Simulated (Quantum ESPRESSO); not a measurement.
# CeC (Fm-3m) in Quantum ESPRESSO: equation of state

How stiff is CeC in PBE, and what volume does it want? The cell is scaled to several volumes.

Program: Quantum ESPRESSO 7.5. These are calculated values, not measurements. Logs are shortened: lines on timing, memory, paths and dates and some standing lists are left out, and cuts for length are marked.

## (1) The crystal as given

The structure is cubic, space group Fm-3m (No. 225). Conventional cell: a = 5.192 Å, b = 5.192 Å, c = 5.192 Å, α = 90.00°, β = 90.00°, γ = 90.00°. Ce (site symmetry m-3m) has 6 C at 2.60 Å as nearest neighbours. C (site symmetry m-3m) has 6 Ce at 2.60 Å as nearest neighbours.

The cell comes from a database or a generator and needn't be the stable form of this composition.

## (2) Single point, PBE, collinear spin, ferromagnetic start, 16.45 Å³/atom

pw.in

```
&CONTROL
  calculation = 'scf'
  prefix = 'pwscf'
  outdir = './tmp'
  pseudo_dir = './pseudo'
  tprnfor = .true.
  tstress = .true.
  disk_io = 'nowf'
/
&SYSTEM
  ibrav = 0
  nat = 2
  ntyp = 2
  ecutwfc = 55
  ecutrho = 440
  nbnd = 17
  occupations = 'smearing'
  smearing = 'fd'
  degauss = 0.00367493
  nspin = 2
  starting_magnetization(1) = 0.0833
  starting_magnetization(2) = 0
/
&ELECTRONS
  conv_thr = 4d-10
  electron_maxstep = 120
  mixing_beta = 0.3
/
ATOMIC_SPECIES
Ce   140.1160 Ce.paw.z_12.atompaw.wentzcovitch.v1.2.upf
C     12.0110 C.pbe-n-kjpaw_psl.1.0.0.UPF
CELL_PARAMETERS angstrom
   0.0000000000    2.5430731297    2.5430731297
   2.5430731297    0.0000000000    2.5430731297
   2.5430731297    2.5430731297    0.0000000000
ATOMIC_POSITIONS crystal
Ce     0.0000000000    0.0000000000    0.0000000000
C      0.5000000000    0.5000000000    0.5000000000
K_POINTS automatic
9 9 9 0 0 0
```

Potentials or basis: SSSP 1.3 efficiency PBE.

Command:

```
$ OMP_NUM_THREADS=1 pw.x -in pw.in > pw.out
```

pw.out:

```text
This program is part of the open-source Quantum ESPRESSO suite
     for quantum simulation of materials; please cite
         "P. Giannozzi et al., J. Phys.:Condens. Matter 21 395502 (2009);
         "P. Giannozzi et al., J. Phys.:Condens. Matter 29 465901 (2017);
         "P. Giannozzi et al., J. Chem. Phys. 152 154105 (2020);
     in publications or presentations arising from this work. More details at

     file Ce.paw.z_12.atompaw.wentzcovitch.v1.2.upf: wavefunction(s)  6S 0P 5D 0D 4F 0F renormalized
     file C.pbe-n-kjpaw_psl.1.0.0.UPF: wavefunction(s)  2S 2P renormalized
     Message from routine setup:
     using ibrav=0 with symmetry is DISCOURAGED, use correct ibrav instead

     G-vector sticks info
     --------------------
     sticks:   dense  smooth     PW     G-vecs:    dense   smooth      PW
     Sum        1393     691    211                34621    12051    2085

     Using Slab Decomposition

     bravais-lattice index     =            0
     lattice parameter (alat)  =       6.7963  a.u.
     unit-cell volume          =     221.9745 (a.u.)^3
     number of atoms/cell      =            2
     number of atomic types    =            2
     number of electrons       =        16.00
     number of Kohn-Sham states=           17
     kinetic-energy cutoff     =      55.0000  Ry
     charge density cutoff     =     440.0000  Ry
     scf convergence threshold =      4.0E-10
     mixing beta               =       0.3000
     number of iterations used =            8  plain     mixing
     Exchange-correlation= SLA  PW   PBX  PBC
                           (   1   4   3   4   0   0   0)

     celldm(1)=   6.796303  celldm(2)=   0.000000  celldm(3)=   0.000000
     celldm(4)=   0.000000  celldm(5)=   0.000000  celldm(6)=   0.000000

     crystal axes: (cart. coord. in units of alat)
               a(1) = (   0.000000   0.707107   0.707107 )
               a(2) = (   0.707107   0.000000   0.707107 )
               a(3) = (   0.707107   0.707107   0.000000 )

     reciprocal axes: (cart. coord. in units 2 pi/alat)
               b(1) = ( -0.707107  0.707107  0.707107 )
               b(2) = (  0.707107 -0.707107  0.707107 )
               b(3) = (  0.707107  0.707107 -0.707107 )

     PseudoPot. # 1 for Ce read from file:
     Ce.paw.z_12.atompaw.wentzcovitch.v1.2.upf
     Pseudo is Projector augmented-wave + core cor, Zval = 12.0
     Generated using ATOMPAW code
     Shape of augmentation charge: BESSEL
     Using radial grid of 1102 points,  8 beta functions with:
                l(1) =   0
                l(2) =   0
                l(3) =   1
                l(4) =   1
                l(5) =   2
                l(6) =   2
                l(7) =   3
                l(8) =   3
     Q(r) pseudized with 0 coefficients

     PseudoPot. # 2 for C  read from file:
     C.pbe-n-kjpaw_psl.1.0.0.UPF
     Pseudo is Projector augmented-wave + core cor, Zval =  4.0
     Generated using "atomic" code by A. Dal Corso  v.5.1
     Shape of augmentation charge: PSQ
     Using radial grid of 1073 points,  4 beta functions with:
                l(1) =   0
                l(2) =   0
                l(3) =   1
                l(4) =   1
     Q(r) pseudized with 0 coefficients

     atomic species   valence    mass     pseudopotential
     Ce               12.00   140.11600     Ce( 1.00)
     C                 4.00    12.01100     C ( 1.00)

     Starting magnetic structure
     atomic species   magnetization
     Ce              0.083
     C               0.000

     48 Sym. Ops., with inversion, found

   Cartesian axes

     site n.     atom                  positions (alat units)
         1        Ce     tau(   1) = (   0.0000000   0.0000000   0.0000000  )
         2        C      tau(   2) = (   0.7071068   0.7071068   0.7071068  )

     number of k points=    35  Fermi-Dirac smearing, width (Ry)=  0.0037
                       cart. coord. in units 2pi/alat
        k(    1) = (   0.0000000   0.0000000   0.0000000), wk =   0.0013717
        k(    2) = (   0.0785674   0.0785674  -0.0785674), wk =   0.0109739
        k(    3) = (   0.1571348   0.1571348  -0.1571348), wk =   0.0109739
        k(    4) = (   0.2357023   0.2357023  -0.2357023), wk =   0.0109739
        k(    5) = (   0.3142697   0.3142697  -0.3142697), wk =   0.0109739
        k(    6) = (   0.1571348   0.0000000  -0.0000000), wk =   0.0082305
[... 27 lines left out ...]
        k(   34) = (  -0.0000000  -0.4714045   0.6285394), wk =   0.0329218
        k(   35) = (  -0.0785674  -0.3928371   0.7071068), wk =   0.0329218

     Dense  grid:    34621 G-vectors     FFT dimensions: (  45,  45,  45)

     Smooth grid:    12051 G-vectors     FFT dimensions: (  36,  36,  36)

     Generating pointlists ...
     new r_m :   0.2917 (alat units)  1.9824 (a.u.) for type    1
     new r_m :   0.2917 (alat units)  1.9824 (a.u.) for type    2

     Initial potential from superposition of free atoms

[... 103 lines left out ...]
    20.6926

          k =-0.1571-0.4714 0.6285 (  1523 PWs)   bands (ev):

   -19.6053  -3.3568  -2.6327  -2.3093   5.7803  12.2521  13.2743  13.4936
    14.2947  14.6737  14.7790  14.8544  14.9381  14.9853  15.3998  17.3828
    20.1805

          k =-0.0786-0.3928 0.5500 (  1535 PWs)   bands (ev):

   -19.5942  -3.3372  -2.8126  -2.2657   6.0078  11.8703  13.0696  13.6720
    14.5284  14.5986  14.7459  14.8628  14.9675  14.9870  15.2206  18.2701
    19.1090

          k = 0.0000-0.3143 0.4714 (  1533 PWs)   bands (ev):

   -19.6245  -3.3429  -2.7060  -2.1322   6.2461  11.6864  12.6658  13.4962
    14.4654  14.6506  14.7301  14.9047  14.9829  15.0304  15.2058  18.2506
    19.5994

          k =-0.0786-0.5500 0.7071 (  1529 PWs)   bands (ev):

   -19.5827  -3.3473  -2.5640  -2.4853   5.1274  13.1125  13.3226  14.0129
    14.2932  14.6945  14.8129  14.8462  14.9009  14.9280  15.8192  16.9767
    20.9320

          k =-0.0000-0.4714 0.6285 (  1533 PWs)   bands (ev):

   -19.5752  -3.2019  -2.8846  -2.4390   5.4659  12.5056  13.4053  14.2376
    14.2704  14.6607  14.7908  14.8512  14.9251  14.9374  15.4509  17.3772
    19.9757

          k =-0.0786-0.3928 0.7071 (  1543 PWs)   bands (ev):

   -19.5785  -3.1493  -2.8748  -2.5169   5.7134  12.1021  13.6891  13.7984
    14.4465  14.5933  14.8096  14.8214  14.9303  14.9812  15.2897  18.1201
    18.9982

 ------ SPIN DOWN ----------

          k = 0.0000 0.0000 0.0000 (  1471 PWs)   bands (ev):

   -19.9249  -1.7996  -1.7996  -1.7996   4.7647  13.2968  13.2968  13.2968
    14.3200  15.0746  15.0746  15.0746  16.2482  16.2482  16.2482  17.1352
    17.1352

          k = 0.0786 0.0786-0.0786 (  1501 PWs)   bands (ev):

   -19.8949  -2.1099  -1.8181  -1.8181   5.1228  13.0223  13.1454  13.1454
    14.2808  14.9642  14.9642  15.0764  15.7630  16.0643  16.0643  16.9288
    16.9288

          k = 0.1571 0.1571-0.1571 (  1525 PWs)   bands (ev):

   -19.8177  -2.7926  -1.8642  -1.8642   5.9361  12.2343  12.7295  12.7295
    14.2826  14.8060  14.8060  15.0809  15.3222  15.4242  15.4242  17.8062
    17.8062

          k = 0.2357 0.2357-0.2357 (  1528 PWs)   bands (ev):

   -19.7276  -3.4538  -1.9154  -1.9154   6.7851  11.2923  12.2494  12.2494
    14.4256  14.6999  14.6999  15.0862  15.1000  15.1000  15.1459  18.9181
    19.0359

          k = 0.3143 0.3143-0.3143 (  1519 PWs)   bands (ev):

   -19.6674  -3.8418  -1.9482  -1.9482   7.3574  10.6348  11.9499  11.9499
    14.5764  14.6482  14.6482  14.9854  14.9854  15.0858  15.0896  19.9037
    20.0706

          k = 0.1571 0.0000-0.0000 (  1507 PWs)   bands (ev):
[... 133 lines left out ...]
   -19.6306  -3.6047  -2.4047  -2.0936   6.5400  11.3956  12.4777  12.9739
    14.5315  14.6422  14.6999  14.9144  14.9747  15.0450  15.1559  18.4511
    19.7415

          k = 0.4714 0.1571-0.0000 (  1528 PWs)   bands (ev):

   -19.6524  -3.2569  -2.4169  -2.2285   5.6956  12.5261  13.1266  13.3292
    14.0612  14.7253  14.7977  14.8846  14.9277  15.0414  15.6906  16.8761
    20.6926

          k =-0.1571-0.4714 0.6285 (  1523 PWs)   bands (ev):

   -19.6053  -3.3568  -2.6327  -2.3093   5.7803  12.2520  13.2743  13.4936
    14.2947  14.6737  14.7790  14.8544  14.9381  14.9853  15.3998  17.3828
    20.1805

          k =-0.0786-0.3928 0.5500 (  1535 PWs)   bands (ev):

   -19.5942  -3.3372  -2.8126  -2.2658   6.0078  11.8703  13.0696  13.6720
    14.5284  14.5986  14.7459  14.8628  14.9675  14.9870  15.2206  18.2701
    19.1090

          k = 0.0000-0.3143 0.4714 (  1533 PWs)   bands (ev):

   -19.6245  -3.3429  -2.7060  -2.1322   6.2461  11.6864  12.6658  13.4962
    14.4654  14.6506  14.7301  14.9047  14.9829  15.0304  15.2058  18.2506
    19.5994

          k =-0.0786-0.5500 0.7071 (  1529 PWs)   bands (ev):

   -19.5827  -3.3473  -2.5641  -2.4853   5.1274  13.1125  13.3226  14.0129
    14.2932  14.6945  14.8129  14.8462  14.9009  14.9280  15.8192  16.9767
    20.9320

          k =-0.0000-0.4714 0.6285 (  1533 PWs)   bands (ev):

   -19.5752  -3.2019  -2.8846  -2.4390   5.4659  12.5056  13.4053  14.2376
    14.2704  14.6606  14.7908  14.8512  14.9251  14.9374  15.4509  17.3772
    19.9757

          k =-0.0786-0.3928 0.7071 (  1543 PWs)   bands (ev):

   -19.5785  -3.1493  -2.8748  -2.5170   5.7134  12.1021  13.6891  13.7984
    14.4465  14.5933  14.8096  14.8214  14.9303  14.9812  15.2897  18.1201
    18.9982

     the Fermi energy is    14.0108 ev

!    total energy              =    -500.48676592 Ry
     total all-electron energy =      -558.250864 Ry
     estimated scf accuracy    <          3.3E-10 Ry
     smearing contrib. (-TS)   =      -0.00090552 Ry
     internal energy E=F+TS    =    -500.48586040 Ry

     The total energy is F=E-TS. E is the sum of the following terms:
     one-electron contribution =       7.52809728 Ry
     hartree contribution      =       8.49708323 Ry
     xc contribution           =     -18.35337334 Ry
     ewald contribution        =     -87.20792423 Ry
     one-center paw contrib.   =    -410.94974334 Ry

     total magnetization       =    -0.00 Bohr mag/cell
     absolute magnetization    =     0.00 Bohr mag/cell

     convergence has been achieved in  25 iterations

     Forces acting on atoms (cartesian axes, Ry/au):

     atom    1 type  1   force =    -0.00000000    0.00000000    0.00000000
     atom    2 type  2   force =    -0.00000000   -0.00000000    0.00000000

     Total force =     0.000000     Total SCF correction =     0.000000

     Computing stress (Cartesian axis) and pressure

          total   stress  (Ry/bohr**3)                   (kbar)     P=       82.55
   0.00056119  -0.00000000  -0.00000000           82.55       -0.00       -0.00
  -0.00000000   0.00056119  -0.00000000           -0.00       82.55       -0.00
  -0.00000000  -0.00000000   0.00056119           -0.00       -0.00       82.55

=------------------------------------------------------------------------------=
   JOB DONE.
=------------------------------------------------------------------------------=
```

Wall time 2 min (1 thread of Intel Xeon Platinum 8488C (Sapphire Rapids), shared host); peak memory 0.41 GiB.

Results:

```
Free energy                                           : -6809.4693 eV
Pressure                                              : 8.3 GPa
Band gap on the k mesh                                : none (metal or under the smearing width)
Net moment                                            : 0.00 μB per cell
Absolute moment                                       : 0.00 μB per cell
Valence electrons inside the program's atomic spheres : Ce 7.92; C 4.14
```

Caveat: the magnetic or orbital state may not be the lowest; spin-orbit coupling is left out, which moves the levels of the heavy elements; without U or exact exchange the f levels are misplaced, which can close gaps and shift moments and volumes.

## (3) Single point, PBE, collinear spin, ferromagnetic start, 16.80 Å³/atom

Edit pw.in of step 2 so:

```diff
@@ -32,5 +32,5 @@
 CELL_PARAMETERS angstrom
-   0.0000000000    2.5430731297    2.5430731297
-   2.5430731297    0.0000000000    2.5430731297
-   2.5430731297    2.5430731297    0.0000000000
+   0.0000000000    2.5609826854    2.5609826854
+   2.5609826854    0.0000000000    2.5609826854
+   2.5609826854    2.5609826854    0.0000000000
 ATOMIC_POSITIONS crystal
```

Potentials or basis: SSSP 1.3 efficiency PBE.

Command:

```
$ OMP_NUM_THREADS=1 pw.x -in pw.in > pw.out
```

It took 2.1 min on 1 thread of Intel Xeon Platinum 8488C (Sapphire Rapids), shared host; peak memory 0.42 GiB.

It converged, with:

```
Free energy                                           : -6809.4990 eV
Pressure                                              : 5.2 GPa
Band gap on the k mesh                                : none (metal or under the smearing width)
Net moment                                            : 0.00 μB per cell
Absolute moment                                       : 0.00 μB per cell
Valence electrons inside the program's atomic spheres : Ce 7.97; C 4.15
```

Caveat: the magnetic or orbital state may not be the lowest; spin-orbit coupling is left out, which moves the levels of the heavy elements; without U or exact exchange the f levels are misplaced, which can close gaps and shift moments and volumes.

## (4) Single point, PBE, collinear spin, ferromagnetic start, 17.15 Å³/atom

Edit pw.in of step 3 so:

```diff
@@ -32,5 +32,5 @@
 CELL_PARAMETERS angstrom
-   0.0000000000    2.5609826854    2.5609826854
-   2.5609826854    0.0000000000    2.5609826854
-   2.5609826854    2.5609826854    0.0000000000
+   0.0000000000    2.5786451931    2.5786451931
+   2.5786451931    0.0000000000    2.5786451931
+   2.5786451931    2.5786451931    0.0000000000
 ATOMIC_POSITIONS crystal
```

Command:

```
$ OMP_NUM_THREADS=1 pw.x -in pw.in > pw.out
```

It took 2.6 min on 1 thread of Intel Xeon Platinum 8488C (Sapphire Rapids), shared host; peak memory 0.42 GiB.

It converged, with:

```yaml
Free_energy: -6809.5162 eV
Pressure: 2.6 GPa
Band_gap_on_the_k_mesh: none (metal or under the smearing width)
Net_moment: 0.00 μB per cell
Absolute_moment: 0.00 μB per cell
Valence_electrons_inside_the_program's_atomic_spheres: Ce 8.02; C 4.16
```

Caveat: the magnetic or orbital state may not be the lowest; spin-orbit coupling is left out, which moves the levels of the heavy elements; without U or exact exchange the f levels are misplaced, which can close gaps and shift moments and volumes.

## (5) Single point, PBE, collinear spin, ferromagnetic start, 17.50 Å³/atom

Edit pw.in of step 4 so:

```diff
@@ -32,5 +32,5 @@
 CELL_PARAMETERS angstrom
-   0.0000000000    2.5786451931    2.5786451931
-   2.5786451931    0.0000000000    2.5786451931
-   2.5786451931    2.5786451931    0.0000000000
+   0.0000000000    2.5960690000    2.5960690000
+   2.5960690000    0.0000000000    2.5960690000
+   2.5960690000    2.5960690000    0.0000000000
 ATOMIC_POSITIONS crystal
```

Command:

```
$ OMP_NUM_THREADS=1 pw.x -in pw.in > pw.out
```

It took 2.4 min on 1 thread of Intel Xeon Platinum 8488C (Sapphire Rapids), shared host; peak memory 0.43 GiB.

Results (log left out):

```yaml
Free_energy: -6809.5224 eV
Pressure: 0.2 GPa
Band_gap_on_the_k_mesh: none (metal or under the smearing width)
Net_moment: 0.00 μB per cell
Absolute_moment: 0.00 μB per cell
Valence_electrons_inside_the_program's_atomic_spheres: Ce 8.07; C 4.17
```

Caveat: the magnetic or orbital state may not be the lowest; spin-orbit coupling is left out, which moves the levels of the heavy elements; without U or exact exchange the f levels are misplaced, which can close gaps and shift moments and volumes.

## (6) Single point, PBE, collinear spin, ferromagnetic start, 17.85 Å³/atom

Edit pw.in of step 5 so:

```diff
@@ -32,5 +32,5 @@
 CELL_PARAMETERS angstrom
-   0.0000000000    2.5960690000    2.5960690000
-   2.5960690000    0.0000000000    2.5960690000
-   2.5960690000    2.5960690000    0.0000000000
+   0.0000000000    2.6132620110    2.6132620110
+   2.6132620110    0.0000000000    2.6132620110
+   2.6132620110    2.6132620110    0.0000000000
 ATOMIC_POSITIONS crystal
```

Potentials or basis: SSSP 1.3 efficiency PBE.

Command:

```
$ OMP_NUM_THREADS=1 pw.x -in pw.in > pw.out
```

Run time: 2.2 min. Hardware: 1 thread of Intel Xeon Platinum 8488C (Sapphire Rapids), shared host; peak memory 0.43 GiB.

It converged, with:

```
Free energy                                           : -6809.5186 eV
Pressure                                              : -2.0 GPa
Band gap on the k mesh                                : none (metal or under the smearing width)
Net moment                                            : 0.00 μB per cell
Absolute moment                                       : 0.00 μB per cell
Valence electrons inside the program's atomic spheres : Ce 8.11; C 4.18
```

Caveat: the magnetic or orbital state may not be the lowest; spin-orbit coupling is left out, which moves the levels of the heavy elements; without U or exact exchange the f levels are misplaced, which can close gaps and shift moments and volumes.

## (7) Single point, PBE, collinear spin, ferromagnetic start, 18.20 Å³/atom

Edit pw.in of step 6 so:

```diff
@@ -32,5 +32,5 @@
 CELL_PARAMETERS angstrom
-   0.0000000000    2.6132620110    2.6132620110
-   2.6132620110    0.0000000000    2.6132620110
-   2.6132620110    2.6132620110    0.0000000000
+   0.0000000000    2.6302317203    2.6302317203
+   2.6302317203    0.0000000000    2.6302317203
+   2.6302317203    2.6302317203    0.0000000000
 ATOMIC_POSITIONS crystal
```

Command:

```
$ OMP_NUM_THREADS=1 pw.x -in pw.in > pw.out
```

Run time: 2.1 min. Hardware: 1 thread of Intel Xeon Platinum 8488C (Sapphire Rapids), shared host; peak memory 0.44 GiB.

Results (log left out):

```
Free energy                                           : -6809.5059 eV
Pressure                                              : -3.9 GPa
Band gap on the k mesh                                : none (metal or under the smearing width)
Net moment                                            : 0.00 μB per cell
Absolute moment                                       : 0.00 μB per cell
Valence electrons inside the program's atomic spheres : Ce 8.15; C 4.19
```

Caveat: the magnetic or orbital state may not be the lowest; spin-orbit coupling is left out, which moves the levels of the heavy elements; without U or exact exchange the f levels are misplaced, which can close gaps and shift moments and volumes.

## (8) Equation of state, PBE, collinear spin, ferromagnetic start

No new run: the results of the series are fitted here.

What came out:

```
Equilibrium volume                      : 17.53 Å³/atom
Bulk modulus                            : 113 GPa
Pressure derivative of the bulk modulus : 4.5
```

Energy against volume, from the lowest point:
| volume (Å³/atom) | energy (meV/atom) |
| --- | --- |
| 16.447 | 26.52 |
| 16.797 | 11.70 |
| 17.146 | 3.08 |
| 17.496 | 0.00 |
| 17.846 | 1.90 |
| 18.196 | 8.26 |

Caveat: the magnetic or orbital state may not be the lowest; spin-orbit coupling is left out, which moves the levels of the heavy elements; without U or exact exchange the f levels are misplaced, which can close gaps and shift moments and volumes.
